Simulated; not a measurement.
# InSb: an internal coordinate against the cell, part 2 of 2

Aim: map the energy of InSb (Pmm2, No. 25; 2 atoms in the cell) over two coordinates, and find its wells, ridges and stiffness.

DFT PBEsol, scalar-relativistic, plane waves, PAW.

## (9) Point (−0.05 Å, 28.37 Å³)

input.yaml

```yaml
crystal:
  lattice:
    - [3.0700731893, 0.0, 0.0]
    - [0.0, 5.6850497957, 0.0]
    - [0.0, 0.0, 3.2511495325]
  atoms:
    - { symbol: In, position: [0.0, 0.0, 0.8748044108] }
    - { symbol: Sb, position: [0.0, 0.5, 0.3595477026] }
basis:
  ecutwfc: 420
kpoints:
  mp_grid: { grid: [14, 8, 14] }
hamiltonian:
  xc: pbesol
  pseudopotentials: { kind: paw, paw: { folder: soft_1 } }
scf:
  occupations: { method: gaussian, width: 0.15 }
output:
  forces: true
  stress: true
  eigenvalues: true
```

On the command line:

```sh
dft run input.yaml --threads 2 --pin off --max-ram 4096MiB --backend cpu --events-out ev --progress --plain --runs-dir out
```

Log, shortened:

```text
[...]
SCF converged after 8 iterations
Free energy (F): -11933.523933 eV
[...]
E sigma→0 (E₀):  -11933.516368 eV
Entropy (-TS):   -0.015131 eV (-7.565 meV/atom)
Fermi energy:    9.828456 eV
[...]
--- Forces (eV/Å), atoms counted from 1 ---
  atom   1  In     0.00000000     0.00000000    -0.00786006
  atom   2  Sb     0.00000000     0.00000000     0.00785989
[...]
--- Stress (GPa, compression-positive) ---
       -2.522630       0.000000       0.000000
        0.000000      -2.225985       0.000000
        0.000000       0.000000      -2.355432
  P = ⅓ Tr σ = -2.3680 GPa (-23.680 kbar)
--- Band table (eV; the first three rows and the last of 320) ---
  k-point 0: bands = ["-19.2411", "-19.1364", "-19.0970", "-19.0852", "-19.0725", "-4.8720", "-4.6877", "-4.4526", "-4.3579", "-4.3031", "-1.7387", "3.6880", "5.3706", "12.4341", "14.1180", "16.5766", "16.6448", "17.6214"]
[...]
```

Wall time 27 s (2 threads of Arm Neoverse N1, shared host); peak memory 0.58 GiB.

Energy on the map's scale: 11.2 meV/atom.

## (10) Grid point (0.00 Å, 24.78 Å³)

input.yaml

```yaml
crystal:
  lattice:
    - [2.934624322, 0.0, 0.0]
    - [0.0, 5.4342305129, 0.0]
    - [0.0, 0.0, 3.1077117398]
  atoms:
    - { symbol: In, position: [0.0, 0.0, 0.8748044108] }
    - { symbol: Sb, position: [0.0, 0.5, 0.3751955892] }
basis:
  ecutwfc: 420
kpoints:
  mp_grid: { grid: [14, 8, 14] }
hamiltonian:
  xc: pbesol
  pseudopotentials: { kind: paw, paw: { folder: soft_1 } }
scf:
  occupations: { method: gaussian, width: 0.15 }
output:
  forces: true
  stress: true
  eigenvalues: true
```

On the command line:

```sh
dft run input.yaml --threads 2 --pin off --max-ram 4096MiB --backend cpu --events-out ev --progress --plain --runs-dir out
```

Log, shortened:

```text
[...]
SCF converged after 8 iterations
Free energy (F): -11933.478004 eV
[...]
E sigma→0 (E₀):  -11933.471762 eV
Entropy (-TS):   -0.012483 eV (-6.241 meV/atom)
Fermi energy:    11.925992 eV
[...]
--- Forces (eV/Å), atoms counted from 1 ---
  atom   1  In     0.00000000     0.00000000     0.00061115
  atom   2  Sb     0.00000000    -0.00000000    -0.00061110
[...]
--- Stress (GPa, compression-positive) ---
        5.622338       0.000000       0.000000
        0.000000       5.237044       0.000000
        0.000000       0.000000       5.583634
  P = ⅓ Tr σ = 5.4810 GPa (54.810 kbar)
--- Band table (eV; the first three rows and the last of 320) ---
  k-point 0: bands = ["-17.3643", "-17.2149", "-17.1438", "-17.1135", "-17.1092", "-3.0415", "-2.8191", "-2.4571", "-2.3236", "-2.2344", "-0.6112", "5.4721", "6.6798", "14.8245", "16.7423", "19.0487", "19.6398", "20.5996"]
[...]
```

Run time: 24 s. Hardware: 2 threads of Arm Neoverse N1, shared host; peak memory 0.54 GiB.

Energy on the map's scale: 34.2 meV/atom.

## (11) The run at (0.00 Å, 28.37 Å³)

Edit input.yaml of step 10 so:

```diff
@@ -2,5 +2,5 @@
   lattice:
-    - [2.934624322, 0.0, 0.0]
-    - [0.0, 5.4342305129, 0.0]
-    - [0.0, 0.0, 3.1077117398]
+    - [3.0700731893, 0.0, 0.0]
+    - [0.0, 5.6850497957, 0.0]
+    - [0.0, 0.0, 3.2511495325]
   atoms:
```

On the command line:

```sh
dft run input.yaml --threads 2 --pin off --max-ram 4096MiB --backend cpu --events-out ev --progress --plain --runs-dir out
```

Log, shortened:

```text
Warning: <dir> the record states the generating functional pbe (its physics header spells it `PBE`), which answers neither for hamiltonian.xc's functional nor for the pbesol family's — results may be inconsistent (PPs are generated against a specific XC)
[...]
Warning: RAYON_NUM_THREADS=2 ignored (pool sized by the plan → 2); use --threads N
[...]
Pseudopotentials: kind: paw
Pseudopotential: In, paw, valence charge 13, recommended cutoff 420 eV (normal), <dir>
Pseudopotential: Sb, paw, valence charge 15, recommended cutoff 420 eV (normal), <dir>
Functional definition: PBEsol
[...]
Crystal: 2 atoms, lattice volume = 56.744 Å³
Basis set: ecut = 420 eV, 1119 PW (Γ), exchange–correlation on 48×80×48 points (8 copies of the dense FFT grid, shifted against one another)
Bands: 18, of which v1, the nominal top of the filled ones, is band 14 counted from 1 (13 counted from 0)
Symmetry: 4 space group operations
Space group: Pmm2 (ITA 25), of the structure as read, at distance tolerance 3.8e-5 Å
k-points: 320 of 1568 (time reversal used)
[...]
SCF iter   1: F=—  HF=-11933.770165 eV  |F-HF|=—  |Δ(HF+E_count)|=         —  Δρ=2.11e-2  dr2=9.87e-1  ethr=3.10e-3  ⟨swp⟩=5.7  Hψ=28874  notcnv=0
[...]
SCF iter   8: F=-11933.524127 eV  HF=-11933.524127 eV  |F-HF|=5.50e-9  |Δ(HF+E_count)|=   1.42e-8  Δρ=4.49e-6  dr2=1.95e-8  ethr=3.57e-10  ⟨swp⟩=7.4  Hψ=27559  notcnv=0
[...]
SCF converged after 8 iterations
Free energy (F): -11933.524127 eV
[...]
E sigma→0 (E₀):  -11933.516571 eV
Entropy (-TS):   -0.015113 eV (-7.557 meV/atom)
Fermi energy:    9.828588 eV
[...]
--- Forces (eV/Å), atoms counted from 1 ---
  atom   1  In     0.00000000     0.00000000     0.00020093
  atom   2  Sb     0.00000000     0.00000000    -0.00020093
[...]
--- Stress (GPa, compression-positive) ---
       -2.523908       0.000000       0.000000
        0.000000      -2.246056       0.000000
        0.000000       0.000000      -2.351783
  P = ⅓ Tr σ = -2.3739 GPa (-23.739 kbar)
--- Band table (eV; the first three rows and the last of 320) ---
  k-point 0: bands = ["-19.2411", "-19.1364", "-19.0970", "-19.0852", "-19.0725", "-4.8716", "-4.6872", "-4.4522", "-4.3575", "-4.3027", "-1.7385", "3.6879", "5.3713", "12.4317", "14.1182", "16.5996", "16.6426", "17.5985"]
[...]
```

Run time: 27 s. Hardware: 2 threads of Arm Neoverse N1, shared host; peak memory 0.58 GiB.

On the map this point reads 11.1 meV/atom.

## (12) Energy over the grid

49 points were computed. Energies in meV/atom, from the relaxed crystal:

| volume per atom at fixed shape (Å³) ↓, shift of Sb2 along [0 0 1], its symmetry partners moved alike (measured in the relaxed cell) (Å) → | −0.15 | −0.10 | −0.05 | 0.00 | 0.05 | 0.10 | 0.15 |
| --- | --- | --- | --- | --- | --- | --- | --- |
| 29.09 | 24.6 | 24.2 | 24.0 | 23.9 | 24.0 | 24.2 | 24.6 |
| 28.37 | 12.0 | 11.5 | 11.2 | 11.1 | 11.2 | 11.5 | 12.0 |
| 27.65 | 4.1 | 3.4 | 3.0 | 2.9 | 3.0 | 3.4 | 4.1 |
| 26.94 | 1.5 | 0.7 | 0.2 | 0.0 | 0.2 | 0.7 | 1.5 |
| 26.22 | 5.3 | 4.3 | 3.7 | 3.5 | 3.7 | 4.3 | 5.4 |
| 25.50 | 16.7 | 15.4 | 14.7 | 14.4 | 14.7 | 15.5 | 16.7 |
| 24.78 | 36.8 | 35.3 | 34.4 | 34.2 | 34.5 | 35.4 | 36.9 |

On the same grid, pressure (GPa):

| volume per atom at fixed shape (Å³) ↓, shift of Sb2 along [0 0 1], its symmetry partners moved alike (measured in the relaxed cell) (Å) → | −0.15 | −0.10 | −0.05 | 0.00 | 0.05 | 0.10 | 0.15 |
| --- | --- | --- | --- | --- | --- | --- | --- |
| 29.09 | −3.3 | −3.3 | −3.3 | −3.3 | −3.3 | −3.3 | −3.3 |
| 28.37 | −2.3 | −2.3 | −2.4 | −2.4 | −2.4 | −2.3 | −2.3 |
| 27.65 | −1.2 | −1.2 | −1.3 | −1.3 | −1.3 | −1.2 | −1.2 |
| 26.94 | 0.1 | 0.1 | 0.0 | 0.0 | 0.0 | 0.1 | 0.1 |
| 26.22 | 1.6 | 1.6 | 1.6 | 1.6 | 1.6 | 1.6 | 1.6 |
| 25.50 | 3.5 | 3.4 | 3.4 | 3.4 | 3.4 | 3.4 | 3.5 |
| 24.78 | 5.6 | 5.5 | 5.5 | 5.5 | 5.5 | 5.5 | 5.6 |

## (13) What came out

What follows sums up all 2 parts.

| quantity | value |
| --- | --- |
| lowest point | (0.00 Å, 26.94 Å³), 0.0 meV/atom |
| highest computed point | (0.15 Å, 24.78 Å³), 36.9 meV/atom above the lowest |
| pressure (GPa) | −3.3 at (0.00 Å, 29.09 Å³) to 5.6 at (0.15 Å, 24.78 Å³); 0.0 at the lowest point |
| time for all points | 23 min on 2 threads, shared host |

In words: The lowest computed point is at (0.00 Å, 26.94 Å³), which is the relaxed crystal itself. The grid shows no well of another kind. The highest computed point, (0.15 Å, 24.78 Å³), lies 36.9 meV/atom above the lowest. Round the minimum the two coordinates are nearly uncoupled. Spin-orbit coupling is left out for Sb.
